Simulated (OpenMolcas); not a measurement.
# Ir⁶⁺ among point charges: CASSCF and CASPT2 levels and susceptibility, part 2 of 2

How does a field of 6 point charges split the states of Ir⁶⁺, and what χT follows?

OpenMolcas 26.06; ANO-RCC-VDZP, DKH2, active space 3 electrons in 5 orbitals (5d), orbitals: per spin and parity. Surroundings: 6 point charges of -1.7 e arranged as a trigonal antiprism (D3d), 1.83 Å from the ion, with a polar angle of 61.3° against the regular 54.74°.

## Step 6: CASPT2: IPEA 0.25, imaginary shift 0.1 (closed shells correlated: 5s 5p)

The input, a.inp:

```
>>> COPY JOB001 $Project.JobIph
&CASPT2
Multistate=10 1 2 3 4 5 6 7 8 9 10
NoMult
Frozen=14 16
IPEA=0.25
Imaginary=0.1
MaxIter=60
WThr=0.0 0.3 0.05
PrWF=0.5
NoMix
>>> COPY JOB002 $Project.JobIph
&CASPT2
Multistate=40 1 2 3 4 5 6 7 8 9 10 11 12 13 14 15 16 17 18 19 20 21 22
23 24 25 26 27 28 29 30 31 32 33 34 35 36 37 38 39 40
NoMult
Frozen=14 16
IPEA=0.25
Imaginary=0.1
MaxIter=60
WThr=0.0 0.3 0.05
PrWF=0.5
NoMix
```

Log:

```text
Orbital specifications:
      -----------------------

      Symmetry species                           1   2
                                                ag  au
      Frozen orbitals                           14  16
      Inactive orbitals                          1   3
      Active orbitals                            5   0
      Secondary orbitals                         7  13
      Deleted orbitals                           0   0
      Number of basis functions                 27  32
Type of calculation                        SS-CASPT2
      Fock operator                              state-specific
      IPEA shift                                 0.25
      Real shift                                 0.00
      Imaginary shift                            0.10
      The input orbitals will be transformed to quasi-canonical
Reference energy:      -17820.2603371539
      E2 (Non-variational):      -0.1383928982
      Shift correction:          -0.0000495888
      E2 (Variational):          -0.1384424871
      Total energy:          -17820.3987796409
      Residual norm:              0.0000002641
      Reference weight:           0.97516
      Contributions to the CASPT2 correlation energy
      Active & Virtual Only:         -0.0093530578
      One Inactive Excited:          -0.0638123262
      Two Inactive Excited:          -0.0652275142
Reference energy:      -17820.2221928023
      E2 (Non-variational):      -0.1391195877
      Shift correction:          -0.0000511807
      E2 (Variational):          -0.1391707683
      Total energy:          -17820.3613635706
      Residual norm:              0.0000003163
      Reference weight:           0.97471
      Contributions to the CASPT2 correlation energy
      Active & Virtual Only:         -0.0091865420
      One Inactive Excited:          -0.0645216837
      Two Inactive Excited:          -0.0654113619
::    CASPT2 Root  1     Total energy: -17820.39877964
::    CASPT2 Root  2     Total energy: -17820.36136357
::    CASPT2 Root  3     Total energy: -17820.35088160
::    CASPT2 Root  4     Total energy: -17820.35091476
::    CASPT2 Root  5     Total energy: -17820.32949085
::    CASPT2 Root  6     Total energy: -17820.32960934
::    CASPT2 Root  7     Total energy: -17820.31706734
::    CASPT2 Root  8     Total energy: -17820.30589616
::    CASPT2 Root  9     Total energy: -17820.25196622
::    CASPT2 Root 10     Total energy: -17820.25192133
Orbital specifications:
      -----------------------

      Symmetry species                           1   2
                                                ag  au
      Frozen orbitals                           14  16
      Inactive orbitals                          1   3
      Active orbitals                            5   0
      Secondary orbitals                         7  13
      Deleted orbitals                           0   0
      Number of basis functions                 27  32
Type of calculation                        SS-CASPT2
      Fock operator                              state-specific
      IPEA shift                                 0.25
      Real shift                                 0.00
      Imaginary shift                            0.10
      The input orbitals will be transformed to quasi-canonical
Reference energy:      -17820.1806224675
      E2 (Non-variational):      -0.1437502572
      Shift correction:          -0.0000589408
      E2 (Variational):          -0.1438091979
      Total energy:          -17820.3244316655
      Residual norm:              0.0000002007
      Reference weight:           0.97348
      Contributions to the CASPT2 correlation energy
      Active & Virtual Only:         -0.0118820718
      One Inactive Excited:          -0.0658075813
      Two Inactive Excited:          -0.0660606041
Reference energy:      -17820.1806224671
      E2 (Non-variational):      -0.1438034863
      Shift correction:          -0.0000585375
      E2 (Variational):          -0.1438620238
      Total energy:          -17820.3244844909
      Residual norm:              0.0000001959
      Reference weight:           0.97348
      Contributions to the CASPT2 correlation energy
      Active & Virtual Only:         -0.0118840455
      One Inactive Excited:          -0.0658726406
      Two Inactive Excited:          -0.0660468001
::    CASPT2 Root  1     Total energy: -17820.32443167
::    CASPT2 Root  2     Total energy: -17820.32448449
::    CASPT2 Root  3     Total energy: -17820.32252738
::    CASPT2 Root  4     Total energy: -17820.31474847
::    CASPT2 Root  5     Total energy: -17820.31469784
::    CASPT2 Root  6     Total energy: -17820.29732758
::    CASPT2 Root  7     Total energy: -17820.29725736
::    CASPT2 Root  8     Total energy: -17820.29042278
::    CASPT2 Root  9     Total energy: -17820.28525571
::    CASPT2 Root 10     Total energy: -17820.28522364
::    CASPT2 Root 11     Total energy: -17820.28501851
::    CASPT2 Root 12     Total energy: -17820.27726371
::    CASPT2 Root 13     Total energy: -17820.26776145
::    CASPT2 Root 14     Total energy: -17820.26776367
::    CASPT2 Root 15     Total energy: -17820.26401300
::    CASPT2 Root 16     Total energy: -17820.25799084
::    CASPT2 Root 17     Total energy: -17820.25800094
::    CASPT2 Root 18     Total energy: -17820.25326869
::    CASPT2 Root 19     Total energy: -17820.24850135
::    CASPT2 Root 20     Total energy: -17820.24846418
::    CASPT2 Root 21     Total energy: -17820.24370849
::    CASPT2 Root 22     Total energy: -17820.23699256
::    CASPT2 Root 23     Total energy: -17820.23690381
::    CASPT2 Root 24     Total energy: -17820.22571744
::    CASPT2 Root 25     Total energy: -17820.22569807
::    CASPT2 Root 26     Total energy: -17820.22910420
::    CASPT2 Root 27     Total energy: -17820.19650895
::    CASPT2 Root 28     Total energy: -17820.19656880
::    CASPT2 Root 29     Total energy: -17820.19808423
::    CASPT2 Root 30     Total energy: -17820.17860022
```

This run: 4.1 s of run time, 1 thread, shared host.

SS-CASPT2: lowest energy less the reference's lowest, -0.1384 hartree; reference weights 0.969 to 0.975.

Spin-free states, with their symmetry labels:

```csv
state,degeneracy,E (cm-1),free-ion L (%)
4A2,1,0,F (94)
4A1,1,8212,F (100)
4E,2,10509,F (95)
4E,2,15194,F (89)
2E,2,16312,G (54)
2A2,1,16735,H (46)
4A2,1,17934,F (81)
2E,2,18448,G (45)
4A2,1,20386,P (75)
2E,2,22274,G (41)
2A1,1,23782,G (95)
2E,2,24919,H (48)
2A1,1,24968,G (53)
2A1,1,26670,G (38)
2E,2,28755,H (54)
2A2,1,29578,H (78)
2E,2,30898,H (39)
2A2,1,31936,H (44)
4E,2,32227,P (85)
2E,2,32986,H (37)
2A2,1,34034,P (64)
2E,2,35518,D (47)
2A1,1,37239,D (75)
2E,2,37985,H (58)
```

With spin-orbit coupling:

| E (cm-1) | Degeneracy | Label | 2S+1 | g |
| --- | --- | --- | --- | --- |
| 0 | 2 | E3/2 | 4 | 0.00 0.00 1.20 |
| 2700 | 2 | E1/2 | 4 | 0.81 0.81 0.86 |
| 10340 | 2 | E3/2 | 4 | 0.00 0.00 3.16 |
| 10530 | 2 | E1/2 | 4 | 0.17 0.17 2.81 |
| 13870 | 2 | E1/2 | 4 | 0.44 0.44 0.95 |
| 16080 | 2 | E1/2 | 4 | 1.74 1.74 3.87 |
| 17090 | 2 | E3/2 | 4 | 0.00 0.00 2.04 |
| 17550 | 2 | E1/2 | 4 | 0.10 0.10 4.78 |
| 17840 | 2 | E1/2 | 4 | 0.78 1.85 1.85 |
| 18300 | 2 | E3/2 | 4 | 0.00 0.00 4.27 |
| 20080 | 2 | E1/2 | 2 | 0.60 0.92 0.92 |
| 21330 | 2 | E1/2 | 4 | 0.63 2.49 2.49 |
| 21900 | 2 | E3/2 | 4 | 0.00 0.00 1.71 |
| 23430 | 2 | E1/2 | 4 | 0.78 1.75 1.75 |
| 24540 | 2 | E1/2 | 4 | 3.31 3.31 4.69 |
| 24580 | 2 | E3/2 | 4 | 0.00 0.00 5.65 |
| 27890 | 2 | E1/2 | 2 | 0.82 1.96 1.96 |
| 28380 | 2 | E3/2 | 4 | 0.00 0.00 2.14 |
| 29420 | 2 | E1/2 | 4 | 1.03 2.91 2.91 |
| 31320 | 2 | E1/2 | 2 | 0.96 0.96 1.33 |
| 31360 | 2 | E3/2 | 4 | 0.00 0.00 0.70 |
| 31790 | 2 | E1/2 | 4 | 1.14 1.51 1.51 |
| 33810 | 2 | E1/2 | 2 | 0.04 0.04 2.08 |
| 34230 | 2 | E1/2 | 2 | 0.73 0.93 0.93 |

Powder χT (cm³ K/mol): 0.05 at 2 K, 0.05 at 5 K, 0.05 at 10 K, 0.05 at 20 K, 0.05 at 50 K, 0.06 at 100 K, 0.07 at 150 K, 0.07 at 200 K, 0.08 at 250 K, 0.09 at 300 K.

## Step 7: The methods side by side

A. CASSCF
B. SS-CASPT2, IPEA 0.25, imaginary shift 0.1 (closed shells correlated: 5s 5p)

```csv
method,ground state,first state of that spin (cm-1),first gap with spin-orbit (cm-1),χT at 300 K
A,4A2,4A1 8372,2651.6,0.09
B,4A2,4A1 8212,2700.8,0.09
```

## Step 8: Outcome

This closing draws on all 2 parts.

| quantity | value |
| --- | --- |
| method | SS-CASPT2, IPEA 0.25, imaginary shift 0.1 (closed shells correlated: 5s 5p) |
| spin-free ground state | 4A2, 1-fold in its orbital part |
| first state of the same spin within the active space | 4A1 at 8210 cm⁻¹ |
| lowest level | 2-fold E3/2, g = 0.00, 0.00, 1.20 |
| next level | 2700.8 cm⁻¹ |
| χT at 300 K | 0.09 cm³ K/mol |
| effective moment at 300 K | 0.84 μB |

Cost by method:

```csv
method,time of its own steps,time with the reference
A. CASSCF,11 s,11 s
"B. SS-CASPT2, IPEA 0.25, imaginary shift 0.1, +5s 5p",4.1 s,15 s
```

Times are of one thread on a shared host.

What this shows: The spin-free ground state (4A2) comes to 94 % from free-ion F terms and keeps the highest spin of the shell. χT at 300 K is 0.09, against 1.88 cm³ K/mol for the spin alone, so spin-orbit coupling lowers it. CASPT2 does not keep the components of a term degenerate, and the means are used. The field of point charges can differ much from that of real complexes. Point charges carry no covalency, so the field is a model and not that of real ligands.

Run times: of two timed runs behind this, the shorter took 4.1 s of wall time and the longer 11 s, on one thread (processor not recorded).
